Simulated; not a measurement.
# CaGe3Au: what a guessed cell relaxes into

Aim: relax a trial structure of CaGe3Au and see where it ends.

Method: DFT PBE, scalar-relativistic, plane waves, PAW.

## Step 1: The system as given

Symmetry: Pm-3m, No. 221, cubic system. Conventional cell: a = 4.356 Å, b = 4.356 Å, c = 4.356 Å, α = 90.00°, β = 90.00°, γ = 90.00°. Around Ca (site symmetry m-3m) lie 6 Ge at 2.18 Å. Around Ge (site symmetry 4/mmm) lie 2 Ca at 2.18 Å. Au (site symmetry m-3m) has 12 Ge at 3.08 Å as nearest neighbours.

As a file:

```
CELL_PARAMETERS angstrom
4.35562 0.00000 0.00000
0.00000 4.35562 0.00000
0.00000 0.00000 4.35562
ATOMIC_POSITIONS crystal
Ca 0.00000 0.00000 0.00000
Ge 0.00000 0.50000 0.00000
Ge 0.00000 0.00000 0.50000
Ge 0.50000 0.00000 0.00000
Au 0.50000 0.50000 0.50000
```

A structure generator made this guess: species swapped into a database cell of LaAlO3 (Pm-3m, No. 221), with Au on the La sites, Ca on the Al sites and Ge on the O sites. The dimensions are guesses.

## Step 2: A first look at the guess

Contents of input.yaml:

```yaml
crystal:
  lattice:
    - [4.35561659, 0.0, 0.0]
    - [0.0, 4.35561659, 0.0]
    - [0.0, 0.0, 4.35561659]
  atoms:
    - { symbol: Ca, position: [0.0, 0.0, 0.0] }
    - { symbol: Ge, position: [0.0, 0.5, 0.0] }
    - { symbol: Ge, position: [0.0, 0.0, 0.5] }
    - { symbol: Ge, position: [0.5, 0.0, 0.0] }
    - { symbol: Au, position: [0.5, 0.5, 0.5] }
basis:
  ecutwfc: 420
kpoints:
  mp_grid: { grid: [4, 4, 4] }
hamiltonian:
  xc: pbe
scf:
  occupations: { method: gaussian, width: 0.1 }
  lower_state_search: "off"
output:
  forces: true
  stress: true
  eigenvalues: true
```

Command:

```bash
> dft run input.yaml --threads 1 --pin off --max-ram 2048MiB --backend cpu --events-out ev --progress --plain --runs-dir out
```

Log, cut to the lines that bear on the results:

```text
[...]
SCF converged after 8 iterations
Free energy (F): -27838.917269 eV
[...]
E sigma→0 (E₀):  -27838.908280 eV
Entropy (-TS):   -0.017977 eV (-3.595 meV/atom)
Fermi energy:    14.772388 eV
[...]
--- Forces (eV/Å), atoms counted from 1 ---
  atom   1  Ca    -0.00000000     0.00000000     0.00000000
  atom   2  Ge     0.00000000     0.00000000    -0.00000000
  atom   3  Ge     0.00000000     0.00000000     0.00000000
  atom   4  Ge     0.00000000    -0.00000000     0.00000000
  atom   5  Au     0.00000000     0.00000000     0.00000000
[...]
--- Stress (GPa, compression-positive) ---
       47.932034      -0.000000      -0.000000
       -0.000000      47.932034       0.000000
        0.000000       0.000000      47.932034
  P = ⅓ Tr σ = 47.9320 GPa (479.320 kbar)
--- Band table (eV; the first three rows and the last of 10) ---
[...]
```

Wall time 2 s (1 thread of Arm Neoverse V2, shared host); peak memory 0.34 GiB.

The probe gives pressure 47.9 GPa, largest force 0.00 eV/Å, gap on this mesh none (metal). A cheap, loose relaxation comes first.

## Step 3: Rough relaxation on the coarse mesh

input.yaml: that of step 2 with these lines changed.

```diff
@@ -24 +24,6 @@
   eigenvalues: true
+relax:
+  adjacent_minimum: "off"
+  f_tol: 0.04
+  max_steps: 70
+  cell: { stress_tol: 0.4 }
```

Command:

```bash
> dft run input.yaml --threads 1 --pin off --max-ram 2048MiB --backend cpu --events-out ev --progress --plain --runs-dir out
```

Log:

```text
Warning: RAYON_NUM_THREADS=1 ignored (pool sized by the plan → 1); use --threads N
Engine: dft, aarch64-unknown-linux-gnu
Pseudopotentials: kind: paw
Pseudopotential: Ca, paw, valence charge 10, recommended cutoff 420 eV (normal), Ca.paw
Pseudopotential: Ge, paw, valence charge 14, recommended cutoff 420 eV (normal), Ge.paw
Pseudopotential: Au, paw, valence charge 19, recommended cutoff 420 eV (normal), Au.paw
Functional definition: PBE
  parameter kappa = 0.804
  parameter beta = 0.06672455060314922
  exchange = pbe_x(kappa = kappa, mu = beta*pi^2/3)
  correlation = pbe_c(beta = beta)
Crystal: 5 atoms, lattice volume = 82.632 Å³
Basis set: ecut = 420 eV, 1575 PW (Γ), exchange–correlation on 60×60×60 points (8 copies of the dense FFT grid, shifted against one another)
Bands: 43, of which v1, the nominal top of the filled ones, is band 36 counted from 1 (35 counted from 0)
Symmetry: 48 space group operations
Space group: Pm-3m (ITA 221), of the structure as read, at distance tolerance 4.4e-5 Å
k-points: 10 of 64
Non-local potential: Ca, projectors of the file, l = 0: 3, l = 1: 2, l = 2: 2
Non-local potential: Ge, projectors of the file, l = 0: 2, l = 1: 2, l = 2: 3, l = 3: 1
Non-local potential: Au, projectors of the file, l = 0: 3, l = 1: 2, l = 2: 2, l = 3: 1
PAW form: soft (Blöchl's): semilocal exchange-correlation on the pseudo side does not see the compensation charge
PAW one-centre angular grid: Ca, 110 points (default); XC on 64 Gauss nodes
PAW one-centre angular grid: Ge, 590 points (default); XC on 64 Gauss nodes
PAW one-centre angular grid: Au, 590 points (default); XC on 64 Gauss nodes
Initial density: superposition of atomic densities (neutral atoms: chi_scale 0, normalization atom), corrected by the library's trained network
Initial wavefunctions: pseudopotential atomic-orbital guess
Functional: x = pbe(κ = 0.804, μ = 0.2195149727645171), c = pbe(β = 0.06672455060314922)
SCF iter   1: F=—  HF=-27838.923432 eV  |F-HF|=—  |Δ(HF+E_count)|=         —  Δρ=7.17e-3  dr2=2.23e-2  ethr=1.77e-3  ⟨swp⟩=7.5  Hψ=1742  notcnv=0
preconditioner: auto → Kerker (q_TF=auto, 2.660 Å⁻¹)  [metal: Δε(μ)=0.078 eV  Ē_g=19.294 eV  σ=0.100 eV  W_gap=0.41  n_scr=26 (ndim 8)  ℏωp=31.9 eV  f_vac=0.000  D(μ)=3.71/eV (n_scr^D=26)]
SCF iter   2: F=—  HF=-27838.919748 eV  |F-HF|=—  |Δ(HF+E_count)|=   3.68e-3  Δρ=4.24e-3  dr2=1.11e-2  ethr=3.14e-5  ⟨swp⟩=2.1  Hψ=698  notcnv=0
SCF iter   3: F=—  HF=-27838.917264 eV  |F-HF|=—  |Δ(HF+E_count)|=   2.48e-3  Δρ=9.22e-4  dr2=6.92e-4  ethr=1.57e-5  ⟨swp⟩=2.0  Hψ=731  notcnv=0
SCF iter   4: F=—  HF=-27838.917161 eV  |F-HF|=—  |Δ(HF+E_count)|=   1.03e-4  Δρ=3.11e-4  dr2=4.69e-5  ethr=9.75e-7  ⟨swp⟩=2.0  Hψ=748  notcnv=0
SCF iter   5: F=—  HF=-27838.917269 eV  |F-HF|=—  |Δ(HF+E_count)|=   1.08e-4  Δρ=8.82e-5  dr2=1.04e-5  ethr=6.61e-8  ⟨swp⟩=2.0  Hψ=730  notcnv=0
SCF iter   6: F=—  HF=-27838.917269 eV  |F-HF|=—  |Δ(HF+E_count)|=   8.78e-7  Δρ=3.91e-5  dr2=1.53e-6  ethr=1.47e-8  ⟨swp⟩=2.0  Hψ=723  notcnv=0
SCF iter   7: F=—  HF=-27838.917269 eV  |F-HF|=—  |Δ(HF+E_count)|=   5.86e-7  Δρ=1.67e-5  dr2=2.74e-7  ethr=2.16e-9  ⟨swp⟩=2.0  Hψ=722  notcnv=0
SCF iter   8: F=-27838.917269 eV  HF=-27838.917269 eV  |F-HF|=5.80e-9  |Δ(HF+E_count)|=   8.91e-9  Δρ=4.12e-6  dr2=1.37e-8  ethr=1.41e-10  ⟨swp⟩=7.8  Hψ=1545  notcnv=0
SCF 1 converged in 8 iterations: F = -27838.917269 eV  dr2 = 1.37e-8
relax step   1: F+E_penalty+E_count = -27838.91726887 eV  Δ(F+E_penalty+E_count) = +0.000e0 eV  max|allowed force component| = 6.939e-29 eV/Å  Δτ_max = 0.0000 Å  P = +47.932 GPa  Ω = 82.632 Å³  (8 SCF iters, dr2 threshold 1.00e-7 eV, accepted)
Crystal: 5 atoms, lattice volume = 95.316 Å³
Basis set: ecut = 420 eV, 1863 PW (Γ), exchange–correlation on 60×60×60 points (8 copies of the dense FFT grid, shifted against one another)
Initial density: handed on by an earlier stage of this run
Initial wavefunctions: those handed on with the density
SCF iter   1: F=—  HF=-27842.441568 eV  |F-HF|=—  |Δ(HF+E_count)|=         —  Δρ=2.81e-2  dr2=2.72e0  ethr=3.10e-3  ⟨swp⟩=6.2  Hψ=1482  notcnv=0
preconditioner: auto → Kerker (q_TF=auto, 2.598 Å⁻¹)  [metal: Δε(μ)=0.024 eV  Ē_g=18.898 eV  σ=0.100 eV  W_gap=0.13  n_scr=26 (ndim 8)  ℏωp=29.7 eV  f_vac=0.000  D(μ)=4.65/eV (n_scr^D=32)]
SCF iter   2: F=—  HF=-27841.985801 eV  |F-HF|=—  |Δ(HF+E_count)|=   4.56e-1  Δρ=1.30e-2  dr2=6.63e-1  ethr=3.10e-3  ⟨swp⟩=2.0  Hψ=568  notcnv=0  defer=11
SCF iter   3: F=—  HF=-27841.836779 eV  |F-HF|=—  |Δ(HF+E_count)|=   1.49e-1  Δρ=5.31e-3  dr2=6.77e-2  ethr=9.33e-4  ⟨swp⟩=2.3  Hψ=539  notcnv=0  defer=15
SCF iter   4: F=—  HF=-27841.820617 eV  |F-HF|=—  |Δ(HF+E_count)|=   1.62e-2  Δρ=1.77e-3  dr2=2.32e-3  ethr=9.54e-5  ⟨swp⟩=3.0  Hψ=915  notcnv=0  defer=13
SCF iter   5: F=—  HF=-27841.818530 eV  |F-HF|=—  |Δ(HF+E_count)|=   2.09e-3  Δρ=8.33e-4  dr2=6.83e-4  ethr=3.27e-6  ⟨swp⟩=2.0  Hψ=733  notcnv=0  defer=13
SCF iter   6: F=—  HF=-27841.818561 eV  |F-HF|=—  |Δ(HF+E_count)|=   3.07e-5  Δρ=2.81e-4  dr2=1.12e-4  ethr=9.62e-7  ⟨swp⟩=2.0  Hψ=774  notcnv=0  defer=13
SCF iter   7: F=—  HF=-27841.818543 eV  |F-HF|=—  |Δ(HF+E_count)|=   1.76e-5  Δρ=8.93e-5  dr2=8.82e-6  ethr=1.58e-7  ⟨swp⟩=2.0  Hψ=542  notcnv=0  defer=13
SCF iter   8: F=—  HF=-27841.818546 eV  |F-HF|=—  |Δ(HF+E_count)|=   3.05e-6  Δρ=2.97e-5  dr2=1.08e-6  ethr=1.24e-8  ⟨swp⟩=2.0  Hψ=544  notcnv=0  defer=13
SCF iter   9: F=-27841.818547 eV  HF=-27841.818547 eV  |F-HF|=7.99e-9  |Δ(HF+E_count)|=   5.19e-7  Δρ=6.37e-6  dr2=4.03e-8  ethr=7.04e-10  ⟨swp⟩=9.5  Hψ=1704  notcnv=0
SCF 2 converged in 9 iterations: F = -27841.818547 eV  dr2 = 4.03e-8
relax step   2: F+E_penalty+E_count = -27841.81854655 eV  Δ(F+E_penalty+E_count) = -2.901e0 eV  max|allowed force component| = 9.900e-30 eV/Å  Δτ_max = 0.0000 Å  P = +27.604 GPa  Ω = 95.316 Å³  energy of the carried Pulay correction = -2.920e-3 eV  (9 SCF iters, dr2 threshold 5.00e-7 eV, accepted)
Crystal: 5 atoms, lattice volume = 109.235 Å³
Basis set: ecut = 420 eV, 2103 PW (Γ), exchange–correlation on 60×60×60 points (8 copies of the dense FFT grid, shifted against one another)
SCF iter   1: F=—  HF=-27844.152770 eV  |F-HF|=—  |Δ(HF+E_count)|=         —  Δρ=2.65e-2  dr2=2.80e0  ethr=3.10e-3  ⟨swp⟩=6.7  Hψ=1650  notcnv=0  defer=1
preconditioner: auto → Resta (q_TF=auto, 2.539 Å⁻¹)  ε∞=3.3  [insulator: Δε(μ)=0.099 eV  Ē_g=18.472 eV  σ=0.100 eV  W_gap=0.51  n_scr=26 (ndim 8)  ℏωp=27.7 eV  f_vac=0.001  D(μ)=4.75/eV (n_scr^D=32)  ε∞_Penn≈3.3]
SCF iter   2: F=—  HF=-27843.610027 eV  |F-HF|=—  |Δ(HF+E_count)|=   5.43e-1  Δρ=6.64e-3  dr2=1.14e-1  ethr=3.10e-3  ⟨swp⟩=2.4  Hψ=607  notcnv=0  defer=16
preconditioner: auto → Kerker (q_TF=auto, 2.539 Å⁻¹)  [metal: Δε(μ)=0.089 eV  Ē_g=18.443 eV  σ=0.100 eV  W_gap=0.45  n_scr=26 (ndim 8)  ℏωp=27.7 eV  f_vac=0.000  D(μ)=4.85/eV (n_scr^D=32)]
SCF iter   3: F=—  HF=-27843.585521 eV  |F-HF|=—  |Δ(HF+E_count)|=   2.45e-2  Δρ=3.41e-3  dr2=1.99e-2  ethr=1.60e-4  ⟨swp⟩=1.6  Hψ=518  notcnv=0  defer=15
SCF iter   4: F=—  HF=-27843.580561 eV  |F-HF|=—  |Δ(HF+E_count)|=   4.96e-3  Δρ=9.71e-4  dr2=6.90e-4  ethr=2.81e-5  ⟨swp⟩=2.0  Hψ=774  notcnv=0  defer=15
SCF iter   5: F=—  HF=-27843.579751 eV  |F-HF|=—  |Δ(HF+E_count)|=   8.10e-4  Δρ=4.78e-4  dr2=2.30e-4  ethr=9.71e-7  ⟨swp⟩=2.0  Hψ=723  notcnv=0  defer=15
SCF iter   6: F=—  HF=-27843.580091 eV  |F-HF|=—  |Δ(HF+E_count)|=   3.41e-4  Δρ=1.33e-4  dr2=2.33e-5  ethr=3.24e-7  ⟨swp⟩=2.0  Hψ=722  notcnv=0  defer=15
SCF iter   7: F=—  HF=-27843.580088 eV  |F-HF|=—  |Δ(HF+E_count)|=   3.08e-6  Δρ=4.55e-5  dr2=2.60e-6  ethr=3.27e-8  ⟨swp⟩=2.0  Hψ=724  notcnv=0  defer=15
SCF iter   8: F=-27843.580089 eV  HF=-27843.580089 eV  |F-HF|=1.80e-8  |Δ(HF+E_count)|=   5.40e-7  Δρ=1.11e-5  dr2=1.60e-7  ethr=7.04e-10  ⟨swp⟩=9.9  Hψ=1947  notcnv=0
SCF 3 converged in 8 iterations: F = -27843.580089 eV  dr2 = 1.60e-7
relax step   3: F+E_penalty+E_count = -27843.58008876 eV  Δ(F+E_penalty+E_count) = -1.762e0 eV  max|allowed force component| = 1.028e-29 eV/Å  Δτ_max = 0.0000 Å  P = +14.272 GPa  Ω = 109.235 Å³  energy of the carried Pulay correction = -5.685e-3 eV  (8 SCF iters, dr2 threshold 5.00e-7 eV, accepted)
[... 13 lines left out ...]
relax step   4: F+E_penalty+E_count = -27844.45627118 eV  Δ(F+E_penalty+E_count) = -8.762e-1 eV  max|allowed force component| = 3.238e-29 eV/Å  Δτ_max = 0.0000 Å  P = +4.604 GPa  Ω = 124.448 Å³  energy of the carried Pulay correction = -8.290e-3 eV  (8 SCF iters, dr2 threshold 5.00e-7 eV, accepted)
[... 14 lines left out ...]
relax step   5: F+E_penalty+E_count = -27844.57193533 eV  Δ(F+E_penalty+E_count) = -1.157e-1 eV  max|allowed force component| = 6.195e-29 eV/Å  Δτ_max = 0.0000 Å  P = -0.303 GPa  Ω = 133.268 Å³  energy of the carried Pulay correction = -9.638e-3 eV  (9 SCF iters, dr2 threshold 5.00e-7 eV, accepted)
[... 15 lines left out ...]
relax step   6: F+E_penalty+E_count = -27844.95647798 eV  Δ(F+E_penalty+E_count) = -3.845e-1 eV  max|allowed force component| = 6.800e-29 eV/Å  Δτ_max = 0.0000 Å  P = +4.571 GPa  Ω = 133.268 Å³  stress off target by 4.57e0 GPa  SCF on the basis re-selected at this cell (its energy is not comparable with the rows above)  (10 SCF iters)
[... 15 lines left out ...]
relax step   7: F+E_penalty+E_count = -27845.15549160 eV  Δ(F+E_penalty+E_count) = -1.990e-1 eV  max|allowed force component| = 9.756e-30 eV/Å  Δτ_max = 0.0000 Å  P = +2.688 GPa  Ω = 142.234 Å³  energy of the carried Pulay correction = -1.793e-3 eV  (9 SCF iters, dr2 threshold 5.00e-7 eV, accepted)
[... 14 lines left out ...]
relax step   8: F+E_penalty+E_count = -27845.27990565 eV  Δ(F+E_penalty+E_count) = -1.244e-1 eV  max|allowed force component| = 1.346e-29 eV/Å  Δτ_max = 0.0000 Å  P = +0.170 GPa  Ω = 157.313 Å³  energy of the carried Pulay correction = -6.320e-3 eV  (9 SCF iters, dr2 threshold 5.00e-7 eV, accepted)
Basis set: ecut = 420 eV, 3071 PW (Γ), exchange–correlation on 80×80×80 points (8 copies of the dense FFT grid, shifted against one another)
iter 1 solved again at ethr=1.13e-6 eV; its pass at ethr=3.10e-3 eV (dr2=8.03e-4 eV) is discarded
SCF iter   1: F=—  HF=-27845.130627 eV  |F-HF|=—  |Δ(HF+E_count)|=         —  Δρ=2.60e-3  dr2=1.44e-3  ethr=1.13e-6  ⟨swp⟩=2.6  Hψ=2726  notcnv=0
eigensolver tolerance schedule calibrated: the retry pair's looser diagonalisation under-reported the residual by θ = 0.44 (0.13/decade); ethr = c·dr2/N_el runs at the constant in force after the calibration composes with the one it found (an armed cap, an earlier calibration), c = 6.0e-2
preconditioner: auto → LDOS  [metal: Δε(μ)=0.015 eV  Ē_g=5.338 eV  σ=0.100 eV  W_gap=0.09  n_scr=32 (ndim 8)  ℏωp=14.8 eV  f_vac=0.019  D(μ)=9.44/eV (n_scr^D=92)  β→1.0]
SCF iter   2: F=—  HF=-27845.285117 eV  |F-HF|=—  |Δ(HF+E_count)|=   1.54e-1  Δρ=6.39e-4  dr2=1.17e-3  ethr=1.13e-6  ⟨swp⟩=3.4  Hψ=833  notcnv=0
SCF iter   3: F=—  HF=-27845.283790 eV  |F-HF|=—  |Δ(HF+E_count)|=   1.33e-3  Δρ=3.01e-4  dr2=1.68e-4  ethr=9.97e-7  ⟨swp⟩=2.7  Hψ=757  notcnv=0
SCF iter   4: F=—  HF=-27845.284833 eV  |F-HF|=—  |Δ(HF+E_count)|=   1.04e-3  Δρ=1.30e-4  dr2=5.44e-5  ethr=1.42e-7  ⟨swp⟩=2.5  Hψ=644  notcnv=0
SCF iter   5: F=—  HF=-27845.284884 eV  |F-HF|=—  |Δ(HF+E_count)|=   5.10e-5  Δρ=4.71e-5  dr2=7.50e-6  ethr=4.62e-8  ⟨swp⟩=2.0  Hψ=735  notcnv=0
SCF iter   6: F=—  HF=-27845.284895 eV  |F-HF|=—  |Δ(HF+E_count)|=   1.12e-5  Δρ=1.84e-5  dr2=1.14e-6  ethr=6.37e-9  ⟨swp⟩=2.0  Hψ=739  notcnv=0
SCF iter   7: F=—  HF=-27845.284895 eV  |F-HF|=—  |Δ(HF+E_count)|=   2.73e-7  Δρ=1.01e-5  dr2=4.34e-7  ethr=9.66e-10  ⟨swp⟩=2.0  Hψ=709  notcnv=0
SCF iter   8: F=—  HF=-27845.284895 eV  |F-HF|=—  |Δ(HF+E_count)|=   1.76e-7  Δρ=5.00e-6  dr2=6.35e-8  ethr=3.69e-10  ⟨swp⟩=2.0  Hψ=559  notcnv=0
SCF iter   9: F=—  HF=-27845.284895 eV  |F-HF|=—  |Δ(HF+E_count)|=   1.85e-8  Δρ=1.17e-6  dr2=6.69e-9  ethr=5.39e-11  ⟨swp⟩=2.0  Hψ=590  notcnv=0
SCF iter  10: F=-27845.284895 eV  HF=-27845.284895 eV  |F-HF|=1.82e-11  |Δ(HF+E_count)|=  6.44e-10  Δρ=3.00e-7  dr2=2.52e-10  ethr=2.72e-12  ⟨swp⟩=4.0  Hψ=1321  notcnv=0
SCF 9 converged in 10 iterations: F = -27845.284895 eV  dr2 = 2.52e-10
relax step   9: F+E_penalty+E_count = -27845.28489470 eV  Δ(F+E_penalty+E_count) = -4.989e-3 eV  max|allowed force component| = 1.204e-29 eV/Å  Δτ_max = 0.0000 Å  P = +0.203 GPa  Ω = 157.313 Å³  stress off target by 2.03e-1 GPa  SCF on the basis re-selected at this cell (its energy is not comparable with the rows above)  (10 SCF iters)
basis re-selected at this cell: Δ(F+E_penalty+E_count) = -4.989e-3 eV, ΔP = +0.033 GPa vs the last step (what re-selecting the basis moved, of the pressure what is left beyond the Pulay correction that the steps carried, after the strain that the cell walked since its last selection, with what the two solves' SCF thresholds leave and, on support functions, any second-order correction that the steps lacked; it is no measure of the basis error at this ecutwfc). The dense FFT grid was sized anew with the basis: this SCF ran on 40×40×40 points, the steps before it on 36×36×36, so part of this shift can come from that change (see relax.cell in the input reference). This SCF's stress stands 2.03e-1 GPa from its target on what of the cell is left free (relax.cell.stress_tol is 4.00e-1 GPa) and its largest allowed force component is 1.20e-29 eV/Å (relax.f_tol is 4.00e-2 eV/Å): within both
SCF converged after 10 iterations
Free energy (F): -27845.284895 eV
Harris-Foulkes:  -27845.284895 eV  (|F-HF|=1.82e-11)
Internal energy: -27845.238074 eV  (E = F + TS)
E sigma→0 (E₀):  -27845.261484 eV
Entropy (-TS):   -0.046821 eV (-9.364 meV/atom)
Fermi energy:    5.572528 eV
--- Per-component energies (eV) ---
  E_band       = -1164.587143
  E_kinetic    = 1210.609890
  E_local      = -11421.540126  (includes V_loc(G=0)·N_el)
  E_nonlocal   = 1381.711432
  E_hartree    = 4817.882486
  E_xc         = -585.001073
  E_vxc        = -629.881291  (∫ρ·V_xc dr)
  E_paw        = -16611.758695  (= ΣΔE_a)
  E_vpaw       = -1341.254861  (= ΣTr[D̂ρ^β])
  E_aug_tail   = 0.002252  (compensation charges beyond the density's cutoff)
  E_ewald      = -6637.144239
  E_smearing   = -0.046821  (= −TS)
  E_closure    = -0.000000  (closes the sum)
  Σ components = -27845.284895   (vs F -27845.284895, Δ=0.00e0)
--- Forces (eV/Å), atoms counted from 1 ---
  atom   1  Ca    -0.00000000     0.00000000     0.00000000
  atom   2  Ge     0.00000000     0.00000000     0.00000000
  atom   3  Ge     0.00000000     0.00000000     0.00000000
  atom   4  Ge    -0.00000000    -0.00000000     0.00000000
  atom   5  Au    -0.00000000    -0.00000000     0.00000000
  max |Σ_I F_I| component: 3.39e-29 eV/Å
--- Stress (GPa, compression-positive) ---
        0.203370      -0.000000       0.000000
       -0.000000       0.203370       0.000000
        0.000000       0.000000       0.203370
  P = ⅓ Tr σ = 0.2034 GPa (2.034 kbar)
--- Band table (eV; the first three rows and the last of 10) ---
  k-point 0: bands = ["-98.1876", "-49.6509", "-49.6509", "-49.6509", "-33.9928", "-19.1143", "-19.1143", "-19.1111", "-19.1111", "-19.1111", "-19.1084", "-19.0470", "-19.0470", "-19.0470", "-19.0348", "-19.0348", "-19.0341", "-19.0341", "-19.0341", "-19.0332", "-15.2007", "-15.2007", "-15.2007", "-3.2403", "-1.4967", "-1.4967", "3.3005", "3.3005", "3.3005", "3.3212", "3.3212", "4.2516", "4.2516", "4.2516", "4.7719", "7.0046", "7.0046", "7.0046", "7.9974", "7.9974", "7.9974", "8.7623", "8.7623"]
  k-point 1: bands = ["-98.1876", "-49.6509", "-49.6509", "-49.6509", "-33.9925", "-19.1143", "-19.1135", "-19.1111", "-19.1111", "-19.1111", "-19.1091", "-19.0470", "-19.0453", "-19.0453", "-19.0442", "-19.0362", "-19.0362", "-19.0348", "-19.0341", "-19.0337", "-15.1996", "-15.1996", "-15.1932", "-3.0211", "-1.6345", "-1.4698", "3.1958", "3.1958", "3.2392", "3.3048", "3.3441", "3.6883", "4.5640", "4.5640", "5.3254", "6.3148", "6.3148", "6.8125", "7.3556", "7.7796", "7.7796", "8.7770", "10.0840"]
  k-point 2: bands = ["-98.1876", "-49.6509", "-49.6509", "-49.6509", "-33.9922", "-19.1142", "-19.1123", "-19.1111", "-19.1111", "-19.1111", "-19.1103", "-19.0540", "-19.0470", "-19.0414", "-19.0414", "-19.0406", "-19.0406", "-19.0348", "-19.0341", "-19.0337", "-15.1984", "-15.1984", "-15.1857", "-2.7022", "-1.8856", "-1.4423", "3.1164", "3.1164", "3.1558", "3.3092", "3.3680", "3.7330", "4.7086", "5.2450", "5.2450", "5.3470", "5.3470", "6.6585", "7.9064", "7.9064", "7.9786", "8.7921", "9.4605"]
  k-point 9: bands = ["-98.1876", "-49.6509", "-49.6509", "-49.6509", "-33.9909", "-19.1133", "-19.1124", "-19.1124", "-19.1124", "-19.1100", "-19.1100", "-19.0593", "-19.0593", "-19.0593", "-19.0389", "-19.0389", "-19.0389", "-19.0384", "-19.0384", "-19.0384", "-15.1810", "-15.1810", "-15.1810", "-1.6778", "-1.6778", "-1.6778", "2.8411", "3.3711", "3.3711", "3.3918", "3.3918", "3.3918", "3.6365", "3.6365", "3.6365", "4.4041", "5.5844", "5.5844", "8.6807", "8.6807", "8.6807", "10.7996", "10.7996"]
--- Relaxed structure (7 steps of the walk, 7 accepted, 2 SCFs on fresh bases) ---
  F+E_penalty+E_count = -27845.28489470 eV   max|allowed force component| = 1.204e-29 eV/Å   (the final SCF, on the basis selected at the relaxed cell)
  cell:  # Å, volume = 157.3134 Å³
    - [5.398278253837346, 1.361391729438727e-32, 4.8790225257809966e-33]
    - [2.8287096058187527e-33, 5.398278253837346, 5.135813185032629e-34]
    - [1.5407439555097883e-33, 2.567906592516314e-34, 5.398278253837347]
  atoms:
    - { symbol: Ca, position: [1.4508755529630456e-36, 2.705998055915544e-36, 4.605954138147567e-37] }
    - { symbol: Ge, position: [-2.003590050027177e-36, 0.5, 2.3029770686775307e-37] }
    - { symbol: Ge, position: [9.902801393383769e-37, -2.4757003489504414e-36, 0.5000000000000001] }
    - { symbol: Ge, position: [0.5, 5.757442676880728e-38, 1.625040943736055e-48] }
    - { symbol: Au, position: [0.5, 0.5, 0.5000000000000001] }
```

It took 27 s on 1 thread of Arm Neoverse V2, shared host; peak memory 0.43 GiB.

Relaxation path:

| step | E - E(step 1) (eV/cell) | largest force component (eV/Å) | pressure (GPa) | volume (Å³) |
| --- | --- | --- | --- | --- |
| 1 | 0.0000 | 0.0000 | 47.93 | 82.63 |
| 2 | -2.9013 | 0.0000 | 27.60 | 95.32 |
| 3 | -4.6628 | 0.0000 | 14.27 | 109.24 |
| 4 | -5.5390 | 0.0000 | 4.60 | 124.45 |
| 5 | -5.6547 | 0.0000 | -0.30 | 133.27 |
| 6 | -6.0392 | 0.0000 | 4.57 | 133.27 |
| 7 | -6.2382 | 0.0000 | 2.69 | 142.23 |
| 8 | -6.3626 | 0.0000 | 0.17 | 157.31 |
| 9 | -6.3676 | 0.0000 | 0.20 | 157.31 |

Step 1 is the start. Steps 6, 9 each repeat the geometry before them on a plane-wave basis chosen anew, so the energy can jump there without any move.

|  | before | after | change |
| --- | --- | --- | --- |
| a (Å) | 4.356 | 5.398 | +23.9 % |
| b (Å) | 4.356 | 5.398 | +23.9 % |
| c (Å) | 4.356 | 5.398 | +23.9 % |
| volume (Å³/atom) | 16.53 | 31.46 | +90.4 % |
| shortest distance (Å) | 2.178 | 2.699 | +23.9 % |
| space group (0.01 Å) | Pm-3m | Pm-3m | same |

The run keeps the 48 symmetry operations of the start, so it could not have lowered the symmetry.

(Continued in part 2 of 2.)
